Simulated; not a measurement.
**La2I: from a guess to a relaxed structure**

Aim: relax a trial structure of La2I and see where it ends.

Method: DFT PBE, scalar-relativistic, plane waves, PAW.

## 1. The system as given

Symmetry: Fm-3m, No. 225, cubic system. Conventional cell: a = 7.872 Å, b = 7.872 Å, c = 7.872 Å, α = 90.00°, β = 90.00°, γ = 90.00°. La (site symmetry -43m) has 4 I at 3.41 Å as nearest neighbours. I (site symmetry m-3m) is surrounded by 8 La at 3.41 Å.

As a file:

```xyz
3
Lattice="0.0000 3.9362 3.9362 3.9362 0.0000 3.9362 3.9362 3.9362 0.0000" Properties=species:S:1:pos:R:3 pbc="T T T"
La    1.9681    1.9681    1.9681
La    5.9044    5.9044    5.9044
I     0.0000    0.0000    0.0000
```

Recipe of the guess: species swapped into a database cell of Cs2Se (Fm-3m, No. 225), with La on the Cs sites and I on the Se sites. The dimensions are guesses.

## 2. A first look at the guess

input.yaml

```yaml
crystal:
  lattice:
    - [0.0, 3.93623355, 3.93623355]
    - [3.93623355, 0.0, 3.93623355]
    - [3.93623355, 3.93623355, 0.0]
  atoms:
    - { symbol: La, position: [0.25, 0.25, 0.25] }
    - { symbol: La, position: [0.75, 0.75, 0.75] }
    - { symbol: I, position: [0.0, 0.0, 0.0] }
basis:
  ecutwfc: 420
kpoints:
  mp_grid: { grid: [4, 4, 4] }
hamiltonian:
  xc: pbe
scf:
  occupations: { method: gaussian, width: 0.1 }
  lower_state_search: "off"
output:
  forces: true
  stress: true
  eigenvalues: true
```

On the command line:

```bash
dft run input.yaml --threads 1 --pin off --max-ram 2048MiB --backend cpu --events-out ev --progress --plain --runs-dir out
```

Log, cut to the lines that bear on the results:

```text
[...]
SCF converged after 6 iterations
Free energy (F): -20013.936861 eV
[...]
E sigma→0 (E₀):  -20013.916709 eV
Entropy (-TS):   -0.040305 eV (-13.435 meV/atom)
Fermi energy:    9.503995 eV
[...]
--- Forces (eV/Å), atoms counted from 1 ---
  atom   1  La    -0.00000000    -0.00000000     0.00000000
  atom   2  La    -0.00000000    -0.00000000     0.00000000
  atom   3  I     -0.00000000     0.00000000    -0.00000000
[...]
--- Stress (GPa, compression-positive) ---
       -2.775554      -0.000000       0.000000
       -0.000000      -2.775554      -0.000000
        0.000000      -0.000000      -2.775554
  P = ⅓ Tr σ = -2.7756 GPa (-27.756 kbar)
--- Band table (eV; the first three rows and the last of 8) ---
  k-point 0: bands = ["-37.7320", "-37.7320", "-37.7320", "-37.7221", "-37.7221", "-23.8753", "-23.7649", "-7.6986", "-7.6986", "-7.6986", "-7.3420", "-7.3420", "-7.3420", "-5.3658", "4.1131", "4.1131", "4.1131", "8.1035", "8.5276", "8.5276", "10.6679", "10.6679", "10.6679", "10.7021"]
[...]
```

Run time: 2.9 s. Hardware: 1 thread of AMD EPYC 7R43 (Zen 3), shared host; peak memory 0.43 GiB.

From the probe: pressure -2.8 GPa, largest force 0.00 eV/Å, gap on this mesh none (metal). The coarse relaxation is skipped.

## 3. Full relaxation

Edit input.yaml of step 2 so:

```diff
@@ -12,3 +12,3 @@
 kpoints:
-  mp_grid: { grid: [4, 4, 4] }
+  mp_grid: { grid: [10, 10, 10] }
 hamiltonian:
@@ -17,3 +17,2 @@
   occupations: { method: gaussian, width: 0.1 }
-  lower_state_search: "off"
 output:
@@ -22 +21,10 @@
   eigenvalues: true
+  write_density: true
+  write_potential: true
+  elf: true
+  volumetric_format: npy
+relax:
+  adjacent_minimum: "off"
+  f_tol: 0.01
+  max_steps: 80
+  cell: { stress_tol: 0.05 }
```

On the command line:

```bash
dft run input.yaml --threads 1 --pin off --max-ram 2048MiB --backend cpu --events-out ev --progress --plain --runs-dir out
```

Log:

```text
Warning: RAYON_NUM_THREADS=1 ignored (pool sized by the plan → 1); use --threads N
Engine: dft, x86_64-unknown-linux-gnu
Pseudopotentials: kind: paw
Pseudopotential: La, paw, valence charge 11, recommended cutoff 420 eV (normal), La.paw
Pseudopotential: I, paw, valence charge 17, recommended cutoff 420 eV (normal), I.paw
Functional definition: PBE
  parameter kappa = 0.804
  parameter beta = 0.06672455060314922
  exchange = pbe_x(kappa = kappa, mu = beta*pi^2/3)
  correlation = pbe_c(beta = beta)
Crystal: 3 atoms, lattice volume = 121.975 Å³
Basis set: ecut = 420 eV, 2421 PW (Γ), exchange–correlation on 80×80×80 points (8 copies of the dense FFT grid, shifted against one another)
Bands: 24, of which v1, the nominal top of the filled ones, is band 20 counted from 1 (19 counted from 0)
Symmetry: 48 space group operations
Space group: Fm-3m (ITA 225), of the structure as read, at distance tolerance 5.0e-5 Å
k-points: 47 of 1000
Non-local potential: La, projectors of the file, l = 0: 3, l = 1: 2, l = 2: 2, l = 3: 3
Non-local potential: I, projectors of the file, l = 0: 2, l = 1: 2, l = 2: 2, l = 3: 2
PAW form: soft (Blöchl's): semilocal exchange-correlation on the pseudo side does not see the compensation charge
PAW one-centre angular grid: La, 590 points (default); XC on 64 Gauss nodes
PAW one-centre angular grid: I, 590 points (default); XC on 64 Gauss nodes
Initial density: superposition of atomic densities (neutral atoms: chi_scale 0, normalization atom), corrected by the library's trained network
Initial wavefunctions: pseudopotential atomic-orbital guess
Functional: x = pbe(κ = 0.804, μ = 0.2195149727645171), c = pbe(β = 0.06672455060314922)
SCF iter   1: F=—  HF=-20013.977398 eV  |F-HF|=—  |Δ(HF+E_count)|=         —  Δρ=4.71e-3  dr2=3.08e-2  ethr=1.77e-3  ⟨swp⟩=8.4  Hψ=6183  notcnv=0
preconditioner: auto → Kerker (q_TF=auto, 2.256 Å⁻¹)  [metal: Δε(μ)=0.040 eV  Ē_g=3.942 eV  σ=0.100 eV  W_gap=0.22  n_scr=14 (ndim 8)  ℏωp=11.2 eV  f_vac=0.000  D(μ)=4.52/eV (n_scr^D=26)]
SCF iter   2: F=—  HF=-20013.965960 eV  |F-HF|=—  |Δ(HF+E_count)|=   1.14e-2  Δρ=2.15e-3  dr2=6.10e-3  ethr=7.89e-5  ⟨swp⟩=4.3  Hψ=2734  notcnv=0
SCF iter   3: F=—  HF=-20013.965081 eV  |F-HF|=—  |Δ(HF+E_count)|=   8.79e-4  Δρ=4.24e-4  dr2=2.03e-4  ethr=1.56e-5  ⟨swp⟩=3.6  Hψ=2247  notcnv=0
SCF iter   4: F=—  HF=-20013.965191 eV  |F-HF|=—  |Δ(HF+E_count)|=   1.11e-4  Δρ=1.49e-4  dr2=3.37e-5  ethr=5.20e-7  ⟨swp⟩=2.3  Hψ=1884  notcnv=0
SCF iter   5: F=—  HF=-20013.965178 eV  |F-HF|=—  |Δ(HF+E_count)|=   1.30e-5  Δρ=5.21e-5  dr2=7.05e-6  ethr=8.64e-8  ⟨swp⟩=2.0  Hψ=2048  notcnv=0
SCF iter   6: F=—  HF=-20013.965179 eV  |F-HF|=—  |Δ(HF+E_count)|=   9.54e-7  Δρ=2.42e-5  dr2=1.04e-6  ethr=1.81e-8  ⟨swp⟩=2.1  Hψ=1410  notcnv=0
SCF iter   7: F=—  HF=-20013.965179 eV  |F-HF|=—  |Δ(HF+E_count)|=   1.11e-7  Δρ=8.32e-6  dr2=1.61e-7  ethr=2.68e-9  ⟨swp⟩=2.0  Hψ=1384  notcnv=0
SCF iter   8: F=-20013.965179 eV  HF=-20013.965179 eV  |F-HF|=7.79e-10  |Δ(HF+E_count)|=   3.93e-8  Δρ=2.02e-6  dr2=5.60e-9  ethr=2.56e-10  ⟨swp⟩=18.1  Hψ=10491  notcnv=0
SCF 1 converged in 8 iterations: F = -20013.965179 eV  dr2 = 5.60e-9
relax step   1: F+E_penalty+E_count = -20013.96517917 eV  Δ(F+E_penalty+E_count) = +0.000e0 eV  max|allowed force component| = 5.397e-18 eV/Å  Δτ_max = 0.0000 Å  P = -3.108 GPa  Ω = 121.975 Å³  (8 SCF iters, dr2 threshold 1.00e-7 eV, accepted)
Crystal: 3 atoms, lattice volume = 110.645 Å³
Basis set: ecut = 420 eV, 2109 PW (Γ), exchange–correlation on 80×80×80 points (8 copies of the dense FFT grid, shifted against one another)
Initial density: handed on by an earlier stage of this run
Initial wavefunctions: those handed on with the density
iter 1 solved again at ethr=2.70e-4 eV; its pass at ethr=3.10e-3 eV (dr2=1.05e-1 eV) is discarded
SCF iter   1: F=—  HF=-20014.131352 eV  |F-HF|=—  |Δ(HF+E_count)|=         —  Δρ=6.00e-3  dr2=1.08e-1  ethr=2.70e-4  ⟨swp⟩=2.0  Hψ=8778  notcnv=0
preconditioner: auto → Kerker (q_TF=auto, 2.293 Å⁻¹)  [metal: Δε(μ)=0.010 eV  Ē_g=3.925 eV  σ=0.100 eV  W_gap=0.06  n_scr=14 (ndim 8)  ℏωp=11.7 eV  f_vac=0.000  D(μ)=4.68/eV (n_scr^D=50)]
SCF iter   2: F=—  HF=-20014.105718 eV  |F-HF|=—  |Δ(HF+E_count)|=   2.56e-2  Δρ=3.49e-3  dr2=3.67e-2  ethr=2.70e-4  ⟨swp⟩=2.4  Hψ=1613  notcnv=0
SCF iter   3: F=—  HF=-20014.093228 eV  |F-HF|=—  |Δ(HF+E_count)|=   1.25e-2  Δρ=6.29e-4  dr2=7.05e-4  ethr=9.42e-5  ⟨swp⟩=2.1  Hψ=1535  notcnv=0
SCF iter   4: F=—  HF=-20014.093227 eV  |F-HF|=—  |Δ(HF+E_count)|=   1.74e-6  Δρ=2.52e-4  dr2=7.76e-5  ethr=1.81e-6  ⟨swp⟩=2.1  Hψ=1688  notcnv=0
SCF iter   5: F=—  HF=-20014.093231 eV  |F-HF|=—  |Δ(HF+E_count)|=   4.66e-6  Δρ=3.61e-5  dr2=2.04e-6  ethr=1.99e-7  ⟨swp⟩=2.8  Hψ=1946  notcnv=0
SCF iter   6: F=-20014.093232 eV  HF=-20014.093232 eV  |F-HF|=3.22e-8  |Δ(HF+E_count)|=   1.06e-6  Δρ=9.05e-6  dr2=1.90e-7  ethr=7.69e-10  ⟨swp⟩=19.0  Hψ=12098  notcnv=0
SCF 2 converged in 6 iterations: F = -20014.093232 eV  dr2 = 1.90e-7
  Residual-converged pass: ⟨swp⟩=1.0  Hψ=1317  notcnv=0  max |occ|·‖R‖ = 7.1e-9 eV (tolerance 1.0e-8 eV)  dr2=1.90e-7  dr2_onsite=4.57e-8  max |Δocc| = 2.2e-10
relax step   2: F+E_penalty+E_count = -20014.09323239 eV  Δ(F+E_penalty+E_count) = -1.281e-1 eV  max|allowed force component| = 8.481e-17 eV/Å  Δτ_max = 0.0000 Å  P = -0.213 GPa  Ω = 110.645 Å³  energy of the carried Pulay correction = +5.758e-4 eV  (6 SCF iters, dr2 threshold 3.00e-7 eV, accepted)
Crystal: 3 atoms, lattice volume = 109.893 Å³
iter 1 solved again at ethr=8.57e-7 eV; its pass at ethr=3.10e-3 eV (dr2=3.34e-4 eV) is discarded
SCF iter   1: F=—  HF=-20014.093857 eV  |F-HF|=—  |Δ(HF+E_count)|=         —  Δρ=4.21e-4  dr2=5.15e-4  ethr=8.57e-7  ⟨swp⟩=2.3  Hψ=8493  notcnv=0
preconditioner: auto → Kerker (q_TF=auto, 2.296 Å⁻¹)  [metal: Δε(μ)=0.016 eV  Ē_g=4.053 eV  σ=0.100 eV  W_gap=0.09  n_scr=14 (ndim 8)  ℏωp=11.7 eV  f_vac=0.000  D(μ)=4.64/eV (n_scr^D=50)]
SCF iter   2: F=—  HF=-20014.093735 eV  |F-HF|=—  |Δ(HF+E_count)|=   1.22e-4  Δρ=2.46e-4  dr2=1.79e-4  ethr=8.57e-7  ⟨swp⟩=2.0  Hψ=1324  notcnv=0
SCF iter   3: F=—  HF=-20014.093675 eV  |F-HF|=—  |Δ(HF+E_count)|=   5.96e-5  Δρ=4.06e-5  dr2=2.65e-6  ethr=4.60e-7  ⟨swp⟩=2.0  Hψ=1440  notcnv=0
SCF iter   4: F=—  HF=-20014.093669 eV  |F-HF|=—  |Δ(HF+E_count)|=   5.78e-6  Δρ=1.69e-5  dr2=3.27e-7  ethr=6.80e-9  ⟨swp⟩=2.9  Hψ=1993  notcnv=0
SCF iter   5: F=-20014.093669 eV  HF=-20014.093669 eV  |F-HF|=1.79e-9  |Δ(HF+E_count)|=   5.61e-8  Δρ=2.92e-6  dr2=1.04e-8  ethr=2.92e-10  ⟨swp⟩=15.3  Hψ=10470  notcnv=0
SCF 3 converged in 5 iterations: F = -20014.093669 eV  dr2 = 1.04e-8
relax step   3: F+E_penalty+E_count = -20014.09366926 eV  Δ(F+E_penalty+E_count) = -4.369e-4 eV  max|allowed force component| = 8.712e-17 eV/Å  Δτ_max = 0.0000 Å  P = +0.046 GPa  Ω = 109.893 Å³  energy of the carried Pulay correction = +6.160e-4 eV  (5 SCF iters, dr2 threshold 1.14e-7 eV, accepted)
Basis set: ecut = 420 eV, 2109 PW (Γ), exchange–correlation on 72×72×72 points (8 copies of the dense FFT grid, shifted against one another)
Initial wavefunctions: pseudopotential atomic-orbital guess (no wavefunctions were taken with the density)
iter 1 solved again at ethr=1.35e-7 eV; its pass at ethr=3.10e-3 eV (dr2=5.25e-5 eV) is discarded
SCF iter   1: F=—  HF=-20014.092940 eV  |F-HF|=—  |Δ(HF+E_count)|=         —  Δρ=5.30e-5  dr2=4.39e-7  ethr=1.35e-7  ⟨swp⟩=6.1  Hψ=10320  notcnv=0
preconditioner: auto → Kerker (q_TF=auto, 2.296 Å⁻¹)  [metal: Δε(μ)=0.017 eV  Ē_g=4.063 eV  σ=0.100 eV  W_gap=0.09  n_scr=14 (ndim 8)  ℏωp=11.7 eV  f_vac=0.000  D(μ)=4.63/eV (n_scr^D=50)]
SCF iter   2: F=—  HF=-20014.092970 eV  |F-HF|=—  |Δ(HF+E_count)|=   3.00e-5  Δρ=2.77e-5  dr2=1.26e-7  ethr=1.12e-9  ⟨swp⟩=2.5  Hψ=2073  notcnv=0
SCF iter   3: F=—  HF=-20014.092970 eV  |F-HF|=—  |Δ(HF+E_count)|=   3.16e-7  Δρ=3.74e-6  dr2=6.10e-9  ethr=3.23e-10  ⟨swp⟩=2.0  Hψ=2052  notcnv=0
SCF iter   4: F=—  HF=-20014.092970 eV  |F-HF|=—  |Δ(HF+E_count)|=   4.74e-9  Δρ=5.23e-7  dr2=4.51e-10  ethr=1.56e-11  ⟨swp⟩=2.6  Hψ=1788  notcnv=0
SCF iter   5: F=—  HF=-20014.092970 eV  |F-HF|=—  |Δ(HF+E_count)|=  4.73e-11  Δρ=1.77e-7  dr2=9.17e-11  ethr=1.16e-12  ⟨swp⟩=2.0  Hψ=1649  notcnv=0
SCF iter   6: F=-20014.092970 eV  HF=-20014.092970 eV  |F-HF|=1.09e-11  |Δ(HF+E_count)|=  3.64e-12  Δρ=6.39e-8  dr2=1.34e-11  ethr=1.00e-12  ⟨swp⟩=8.0  Hψ=5966  notcnv=0
SCF 4 converged in 6 iterations: F = -20014.092970 eV  dr2 = 1.34e-11
relax step   4: F+E_penalty+E_count = -20014.09297021 eV  Δ(F+E_penalty+E_count) = +6.991e-4 eV  max|allowed force component| = 9.792e-17 eV/Å  Δτ_max = 0.0000 Å  P = +0.048 GPa  Ω = 109.893 Å³  stress off target by 4.80e-2 GPa  SCF on the basis re-selected at this cell (its energy is not comparable with the rows above)  (6 SCF iters)
basis re-selected at this cell: Δ(F+E_penalty+E_count) = +6.991e-4 eV, ΔP = +0.002 GPa vs the last step (what re-selecting the basis moved, of the pressure what is left beyond the Pulay correction that the steps carried, after the strain that the cell walked since its last selection, with what the two solves' SCF thresholds leave and, on support functions, any second-order correction that the steps lacked; it is no measure of the basis error at this ecutwfc). The dense FFT grid was sized anew with the basis: this SCF ran on 36×36×36 points, the steps before it on 40×40×40, so part of this shift can come from that change (see relax.cell in the input reference). This SCF's stress stands 4.80e-2 GPa from its target on what of the cell is left free (relax.cell.stress_tol is 5.00e-2 GPa) and its largest allowed force component is 9.79e-17 eV/Å (relax.f_tol is 1.00e-2 eV/Å): within both
SCF converged after 6 iterations
Free energy (F): -20014.092970 eV
Harris-Foulkes:  -20014.092970 eV  (|F-HF|=1.09e-11)
Internal energy: -20014.069802 eV  (E = F + TS)
E sigma→0 (E₀):  -20014.081386 eV
Entropy (-TS):   -0.023168 eV (-7.723 meV/atom)
Fermi energy:    10.833475 eV
--- Per-component energies (eV) ---
  E_band       = -452.885281
  E_kinetic    = 577.167278
  E_local      = -2861.056603  (includes V_loc(G=0)·N_el)
  E_nonlocal   = 98.817679
  E_hartree    = 1349.968263
  E_xc         = -407.272719
  E_vxc        = -424.707714  (∫ρ·V_xc dr)
  E_paw        = -15648.643589  (= ΣΔE_a)
  E_vpaw       = -543.042455  (= ΣTr[D̂ρ^β])
  E_aug_tail   = -0.000062  (compensation charges beyond the density's cutoff)
  E_ewald      = -3123.050050
  E_smearing   = -0.023168  (= −TS)
  E_closure    = 0.000000  (closes the sum)
  Σ components = -20014.092970   (vs F -20014.092970, Δ=0.00e0)
--- Forces (eV/Å), atoms counted from 1 ---
  atom   1  La     0.00000000     0.00000000     0.00000000
  atom   2  La    -0.00000000    -0.00000000    -0.00000000
  atom   3  I     -0.00000000    -0.00000000     0.00000000
  max |Σ_I F_I| component: 1.85e-17 eV/Å
--- Stress (GPa, compression-positive) ---
        0.047958       0.000000       0.000000
        0.000000       0.047958       0.000000
        0.000000       0.000000       0.047958
  P = ⅓ Tr σ = 0.0480 GPa (0.480 kbar)
--- Band table (eV; the first three rows and the last of 47) ---
  k-point 0: bands = ["-36.6011", "-36.6011", "-36.6011", "-36.5868", "-36.5868", "-22.4041", "-22.2316", "-6.3150", "-6.3150", "-6.3150", "-5.8328", "-5.8328", "-5.8328", "-4.3286", "5.0701", "5.0701", "5.0701", "9.5259", "9.6005", "9.6005", "12.1432", "12.1432", "12.1432", "12.1989"]
  k-point 1: bands = ["-36.6011", "-36.6011", "-36.6011", "-36.5868", "-36.5868", "-22.3997", "-22.2356", "-6.3129", "-6.3056", "-6.3056", "-5.9003", "-5.8470", "-5.8470", "-4.2539", "5.0772", "5.1034", "5.1034", "9.6783", "9.6783", "9.7194", "12.0343", "12.1209", "12.1209", "12.1938"]
  k-point 2: bands = ["-36.6011", "-36.6011", "-36.6011", "-36.5868", "-36.5868", "-22.3870", "-22.2473", "-6.3214", "-6.2776", "-6.2776", "-6.0352", "-5.8872", "-5.8872", "-4.0877", "5.1178", "5.1935", "5.1935", "9.9045", "9.9045", "10.2081", "11.7466", "12.0054", "12.0054", "12.1658"]
  k-point 46: bands = ["-36.6011", "-36.6011", "-36.6011", "-36.5868", "-36.5868", "-22.3234", "-22.3056", "-6.8680", "-6.4956", "-6.2226", "-6.0034", "-5.7212", "-5.6995", "-3.7149", "5.2025", "5.5002", "5.7933", "9.8385", "10.4805", "10.6515", "11.4703", "11.6079", "11.9045", "12.0594"]
--- Relaxed structure (3 steps of the walk, 3 accepted, 1 SCFs on fresh bases) ---
  F+E_penalty+E_count = -20014.09297021 eV   max|allowed force component| = 9.792e-17 eV/Å   (the final SCF, on the basis selected at the relaxed cell)
  cell:  # Å, volume = 109.8930 Å³
    - [8.439209929483323e-35, 3.801718930883891, 3.801718930883891]
    - [3.801718930883891, 7.260905146876216e-34, 3.801718930883891]
    - [3.801718930883891, 3.801718930883891, 1.3375351586350926e-34]
  atoms:
    - { symbol: La, position: [0.25, 0.25, 0.25] }
    - { symbol: La, position: [0.75, 0.75, 0.75] }
    - { symbol: I, position: [3.8437552568284695e-35, -4.034881208825462e-36, 4.684709445615249e-35] }
```

Run time: 50 s. Hardware: 1 thread of AMD EPYC 7R43 (Zen 3), shared host; peak memory 0.54 GiB.

Step by step:

```csv
step,E - E(step 1) (eV/cell),largest force component (eV/Å),pressure (GPa),volume (Å³)
1,0.0000,0.0000,-3.11,121.98
2,-0.1281,0.0000,-0.21,110.65
3,-0.1285,0.0000,0.05,109.89
4,-0.1278,0.0000,0.05,109.89
```

Step 1 is the start. Step 4 repeats the geometry before it on a plane-wave basis chosen anew for that cell, so its energy need not be comparable with the rows above.

Lengths and angles in the start's conventional setting:

|  | before | after | change |
| --- | --- | --- | --- |
| a (Å) | 7.872 | 7.603 | -3.4 % |
| b (Å) | 7.872 | 7.603 | -3.4 % |
| c (Å) | 7.872 | 7.603 | -3.4 % |
| volume (Å³/atom) | 40.66 | 36.63 | -9.9 % |
| shortest distance (Å) | 3.409 | 3.292 | -3.4 % |
| space group (0.01 Å) | Fm-3m | Fm-3m | same |

Forces and stress were held to the start's 48 operations: a distortion of lower symmetry was not tested.

The maps below are laid out on this run's own conventional cell (a, b, c = 7.603, 7.603, 7.603 Å).

Density in a lattice plane of the grid's cell (edges 7.60 and 7.60 Å, at 0.250 of the third edge), which holds La.

Ten even steps from ' ' (0.07 e/Å³) to '@' (1.61 e/Å³):
```
                                                
        ..::::::..              ..::::::..      
      ..==##%%##==..          ..==##%%##==..    
    ..==%%@@@@@@%%==..      ..==%%@@@@@@%%==..  
    ..++@@@@%%@@@@++..      ..++@@@@%%@@@@++..  
    ..==%%@@@@@@%%==..      ..==%%@@@@@@%%==..  
      ..==##%%##==..          ..==##%%##==..    
        ..::::::..              ..::::::..      
                                                
                                                
                                                
        ..::::::..              ..::::::..      
      ..==##%%##==..          ..==##%%##==..    
    ..==%%@@@@@@%%==..      ..==%%@@@@@@%%==..  
    ..++@@@@%%@@@@++..      ..++@@@@%%@@@@++..  
    ..==%%@@@@@@%%==..      ..==%%@@@@@@%%==..  
      ..==##%%##==..          ..==##%%##==..    
        ..::::::..              ..::::::..      
                                                
                                                
```
Columns run along the first of these edges and rows up along the second, over one cell in 24 and 20 even steps from the bottom left corner. Atoms in the plane (fractional): La at (0.25, 0.25), La at (0.75, 0.75), La at (0.25, 0.75), La at (0.75, 0.25).

ELF in the same plane.

Ten even steps from '0' (0.01) to '9' (0.85):
```
221112321112221112321112
211147874111211147874111
211589998511211589998511
224896469842224896469842
336992029963336992029963
224896469842224896469842
211589998511211589998511
211147874111211147874111
221112321112221112321112
332222322223332222322223
221112321112221112321112
211147874111211147874111
211589998511211589998511
224896469842224896469842
336992029963336992029963
224896469842224896469842
211589998511211589998511
211147874111211147874111
221112321112221112321112
332222322223332222322223
```
Columns run along the first of these edges and rows up along the second, over one cell in 24 and 20 even steps from the bottom left corner. Atoms in the plane (fractional): La at (0.25, 0.25), La at (0.75, 0.75), La at (0.25, 0.75), La at (0.75, 0.25).

Both are smooth fields of the valence electrons: close to the nuclei they are not physical.

Outside the cores ELF peaks at 0.76 between the atoms, 3.3 Å from La; 0.69 beside I, off the lines to its neighbours, 1.2 Å from I.

[end of part 1 of 2]
